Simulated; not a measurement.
# LuHg: stress in a strained cell, part 2 of 2

LuHg is deformed so: zz strain of +2 %. What stress and forces result, by LAPW, PAW and all-electron datasets made for the crystal?

DFT LDA; a database cell (COD). «Crystal datasets» are all-electron PAW datasets made for this crystal.

## (5) All-electron PAW on datasets made for the crystal

The input, input.yaml:

```yaml
crystal:
  lattice:
    - [3.607, 0.0, 0.0]
    - [0.0, 3.607, 0.0]
    - [0.0, 0.0, 3.67914]
  atoms:
    - { symbol: Lu, position: [0.5, 0.5, 0.5] }
    - { symbol: Hg, position: [0.0, 0.0, 0.0] }
kpoints:
  mp_grid: { grid: [10, 10, 10] }
scf:
  occupations: { method: fermi_dirac, width: 0.05 }
hamiltonian:
  xc: lda
  pseudopotentials: { kind: all_electron, datasets: crystal }
output:
  forces: true
  stress: true
  eigenvalues: true
  efg: { contact_densities: true }
```

Started as:

```sh
$ dft run input.yaml --threads 1 --pin off --max-ram 3072MiB --backend cpu --events-out ev --progress --plain --runs-dir out
```

What it wrote:

```text
hamiltonian.pseudopotentials.datasets: crystal makes datasets for this crystal and solves the spheres of its atoms anew in each pass: cutoff 340.0 eV, the density's 1360.0 eV; for an error of 0.50 meV an atom under PBE, 1.0 meV for the cell; an energy difference from a run of another recipe may be off by several times the error for the cell, under r2SCAN by more, where some 0.1 meV an atom stays at smaller errors; Lu in spheres of 1.376 Å, 25 of its electrons in bands; Hg in spheres of 1.376 Å, 12 of its electrons in bands
band count auto-derived: 24 (N_el = 37.0; filled up to band 19; 23 by the electrons, moments and atoms)
Lu, Hg: output.efg is read without spin–orbit coupling, which moves field gradients at and beside such atoms by some per cent and up to a factor of two; PAW files take it under magnetization.noncollinear and magnetization.spin_orbit
Engine: dft
Pseudopotentials: kind: all_electron
Pseudopotential: Lu, paw, valence charge 25, recommended cutoff 340 eV (normal), Koelling and Harmon's equation, gaussian nucleus
Pseudopotential: Hg, paw, valence charge 12, recommended cutoff 340 eV (normal), Koelling and Harmon's equation, gaussian nucleus
Functional definition: SPW92
  exchange = slater_x
  correlation = pw_c
Crystal: 2 atoms, lattice volume = 47.867 Å³
Basis set: ecut = 340 eV, 707 PW (Γ)
Bands: 24, of which v1, the nominal top of the filled ones, is band 19 counted from 1 (18 counted from 0)
Symmetry: 16 space group operations
Space group: P4/mmm (ITA 123), of the structure as read, at distance tolerance 3.6e-5 Å
k-points: 126 of 1000
Non-local potential: Lu, projectors of the file, l = 0: 2, l = 1: 2, l = 2: 1, l = 3: 2
Non-local potential: Hg, projectors of the file, l = 0: 1, l = 1: 1, l = 2: 2
PAW form: soft (Blöchl's): semilocal exchange-correlation on the pseudo side does not see the compensation charge
PAW one-centre angular grid: Lu, 590 points (default); XC on its mesh's 1827 points in the sphere
PAW one-centre angular grid: Hg, 590 points (default); XC on its mesh's 1813 points in the sphere
Initial density: superposition of atomic densities (neutral atoms: chi_scale 0, normalization atom)
Initial wavefunctions: pseudopotential atomic-orbital guess
Functional: x = slater, c = lda
iter 1 solved again at ethr=4.13e-3 eV; its pass at ethr=1.00e-1 eV (dr2=1.53e0 eV) is discarded
SCF iter   1: F=—  HF=-929544.364991 eV  |F-HF|=—  |Δ(HF+E_count)|=         —  Δρ=5.17e-2  dr2=1.55e0  ethr=4.13e-3  ⟨swp⟩=2.4  Hψ=14389  notcnv=0
preconditioner: auto → Kerker (q_TF=auto, 2.614 Å⁻¹)  [metal: Δε(μ)=0.014 eV  Ē_g=12.420 eV  σ=0.050 eV  W_gap=0.07  n_scr=18 (ndim 8)  ℏωp=31.8 eV  f_vac=0.000  D(μ)=1.30/eV (n_scr^D=6)]
SCF iter   2: F=—  HF=-929544.081607 eV  |F-HF|=—  |Δ(HF+E_count)|=   2.83e-1  Δρ=2.93e-2  dr2=5.17e-1  ethr=4.13e-3  ⟨swp⟩=2.7  Hψ=6181  notcnv=0
iter 3 solved again at ethr=3.30e-5 eV; its pass at ethr=1.40e-3 eV (dr2=1.22e-2 eV) is discarded
SCF iter   3: F=—  HF=-929543.877414 eV  |F-HF|=—  |Δ(HF+E_count)|=   2.04e-1  Δρ=5.92e-3  dr2=1.16e-2  ethr=3.30e-5  ⟨swp⟩=3.0  Hψ=13749  notcnv=0
SCF iter   4: F=—  HF=-929543.888766 eV  |F-HF|=—  |Δ(HF+E_count)|=   1.14e-2  Δρ=4.54e-3  dr2=9.12e-3  ethr=3.15e-5  ⟨swp⟩=3.0  Hψ=7865  notcnv=0  defer=1
SCF iter   5: F=—  HF=-929543.887706 eV  |F-HF|=—  |Δ(HF+E_count)|=   1.06e-3  Δρ=2.41e-3  dr2=1.88e-3  ethr=2.46e-5  ⟨swp⟩=3.0  Hψ=7566  notcnv=0  defer=1
SCF iter   6: F=—  HF=-929543.890161 eV  |F-HF|=—  |Δ(HF+E_count)|=   2.45e-3  Δρ=5.18e-4  dr2=1.48e-4  ethr=5.07e-6  ⟨swp⟩=3.0  Hψ=6298  notcnv=0
SCF iter   7: F=—  HF=-929543.890175 eV  |F-HF|=—  |Δ(HF+E_count)|=   1.38e-5  Δρ=1.81e-4  dr2=2.03e-5  ethr=4.00e-7  ⟨swp⟩=2.9  Hψ=6537  notcnv=0
SCF iter   8: F=—  HF=-929543.890150 eV  |F-HF|=—  |Δ(HF+E_count)|=   2.49e-5  Δρ=4.66e-5  dr2=8.54e-7  ethr=5.48e-8  ⟨swp⟩=3.0  Hψ=7834  notcnv=0
SCF iter   9: F=—  HF=-929543.890149 eV  |F-HF|=—  |Δ(HF+E_count)|=   6.19e-7  Δρ=9.43e-6  dr2=4.49e-8  ethr=2.31e-9  ⟨swp⟩=3.0  Hψ=7095  notcnv=0
SCF iter  10: F=-929543.890149 eV  HF=-929543.890149 eV  |F-HF|=9.31e-9  |Δ(HF+E_count)|=  9.31e-10  Δρ=3.88e-6  dr2=1.26e-8  ethr=1.21e-10  ⟨swp⟩=3.1  Hψ=7226  notcnv=0
SCF 1 converged in 10 iterations: F = -929543.890149 eV  dr2 = 1.26e-8
  Residual-converged pass: ⟨swp⟩=3.1  Hψ=5016  notcnv=0  max |occ|·‖R‖ = 5.1e-6 eV (tolerance 5.3e-6 eV)  dr2=1.27e-8  dr2_onsite=9.36e-10  max |Δocc| = 2.1e-8
SCF converged after 10 iterations
Free energy (F): -929543.890149 eV
Harris-Foulkes:  -929543.890149 eV  (|F-HF|=9.31e-9)
Internal energy: -929543.878728 eV  (E = F + TS)
E sigma→0 (E₀):  -929543.884439 eV
Entropy (-TS):   -0.011422 eV (-5.711 meV/atom)
Past the cutoff: the bands carry plane waves up to 1.75 times it, of which those up to 1.5 times it add -0.000619 eV an atom, each by itself; the spheres take 0.000286 eV an atom off the energy for waves past 1.75 times it
By the cutoff:   a pressure is off by up to 0.006 GPa (1.2 times the spheres' own share and the shells' term, over an atom's volume, and 0.004 GPa: a bound that held against runs at twice the plane waves)
Past the cutoffs: a stress includes 0.0028 GPa for waves and charges beyond them, in addition to the slope of what the spheres take
In the spheres:  the bands' charges fall short by 5.9e-6 e at most (sound up to 1e-3)
Fermi energy:    18.439203 eV
--- Per-component energies (eV) ---
  The terms above E_closure are by the made datasets' own strengths, without shells solved beside the bands.
--- Forces (eV/Å), atoms counted from 1 ---
  atom   1  Lu     0.00000000     0.00000000     0.00000000
  atom   2  Hg     0.00000000    -0.00000000     0.00000000
  max |Σ_I F_I| component: 1.01e-28 eV/Å
--- Stress (GPa, compression-positive) ---
       -5.211579       0.000000       0.000000
        0.000000      -5.211579       0.000000
        0.000000       0.000000      -6.073536
  P = ⅓ Tr σ = -5.4989 GPa (-54.989 kbar)
--- PAW observables at the nuclei: V_zz in 10²¹ V/m², potentials from the cell's mean, atoms counted from 1 ---
  atom   1  Lu V_zz =    +0.107026   η = 0.0000   by run symmetry: allowed
            electrostatic potential = -13866.602124 V   contact ρ = 6935383.604963 e/Å³
  atom   2  Hg V_zz =    -0.614116   η = 0.0000   by run symmetry: allowed
            electrostatic potential = -16789.156986 V   contact ρ = 14066423.413567 e/Å³
--- Band table (eV; the first three rows and the last of 126) ---
  k-point 0: bands = ["-38.4632", "-9.0715", "-9.0562", "-9.0562", "9.7114", "10.5168", "10.5303", "11.1538", "11.1538", "11.1879", "12.7298", "12.7324", "12.7324", "12.7344", "12.7372", "12.7372", "12.7536", "18.8270", "18.8780", "22.5669", "22.6664"]
  k-point 1: bands = ["-38.4628", "-9.0864", "-9.0553", "-9.0553", "9.8561", "10.5295", "10.5824", "11.1399", "11.1399", "11.1900", "12.7312", "12.7327", "12.7349", "12.7349", "12.7412", "12.7412", "12.7583", "18.7234", "18.7965", "21.7665", "21.7665"]
  k-point 2: bands = ["-38.4618", "-9.1250", "-9.0528", "-9.0528", "10.2478", "10.5631", "10.7586", "11.1041", "11.1041", "11.1956", "12.7238", "12.7404", "12.7404", "12.7404", "12.7520", "12.7520", "12.7708", "17.9315", "18.7153", "20.8990", "20.8990"]
  k-point 125: bands = ["-38.4485", "-9.2003", "-9.2003", "-9.1810", "10.7419", "10.7602", "10.7602", "11.5975", "11.6367", "12.6686", "12.7266", "12.7266", "12.7308", "12.7577", "12.7577", "12.7587", "16.3952", "16.4278", "16.4278", "16.6975", "23.6206"]
```

Run time: 31 s. Hardware: 1 thread of Arm Neoverse V1, shared host; peak memory 0.78 GiB.

This run gives: pressure -5.50 GPa; no gap; Vzz Lu1 0.11 (η = 0.00), Hg2 -0.61 (η = 0.00) (10²¹ V/m²).

## (6) Stress and forces compared

Stress (GPa, compression positive):

```csv
method,xx,yy,zz,yz,xz,xy
LAPW,-5.21,-5.21,-6.07,0.00,0.00,0.00
PAW,-5.21,-5.21,-6.07,0.00,0.00,0.00
crystal datasets,-5.21,-5.21,-6.07,0.00,0.00,0.00
```

| method | pressure (GPa) | Vzz Lu1 (10²¹ V/m²) | Vzz Hg2 (10²¹ V/m²) | SCF cycles, all passes |
| --- | --- | --- | --- | --- |
| LAPW | -5.50 | – | – | 11 |
| PAW | -5.50 | 0.08 | -0.63 | 8 |
| crystal datasets | -5.50 | 0.11 | -0.61 | 10 |

## (7) Results

This closing draws on all 2 parts.

| quantity | value |
| --- | --- |
| pressure | LAPW -5.50, PAW -5.50, crystal datasets -5.50 GPa |
| largest shear or deviatoric stress (LAPW) | 0.57 GPa |

The largest part of the stress beyond the pressure is 0.57 GPa in size, in the zz component; the atoms are carried along and not relaxed. No run of the undeformed cell stands beside it, so the pressure holds what the given cell had before the change. PAW: stress within 0.01 GPa of LAPW. Crystal datasets: stress within 0.01 GPa of LAPW. Spin-orbit coupling is left out, though the cell holds Hg; in elements this heavy it can shift bands and gaps by tenths of an eV.
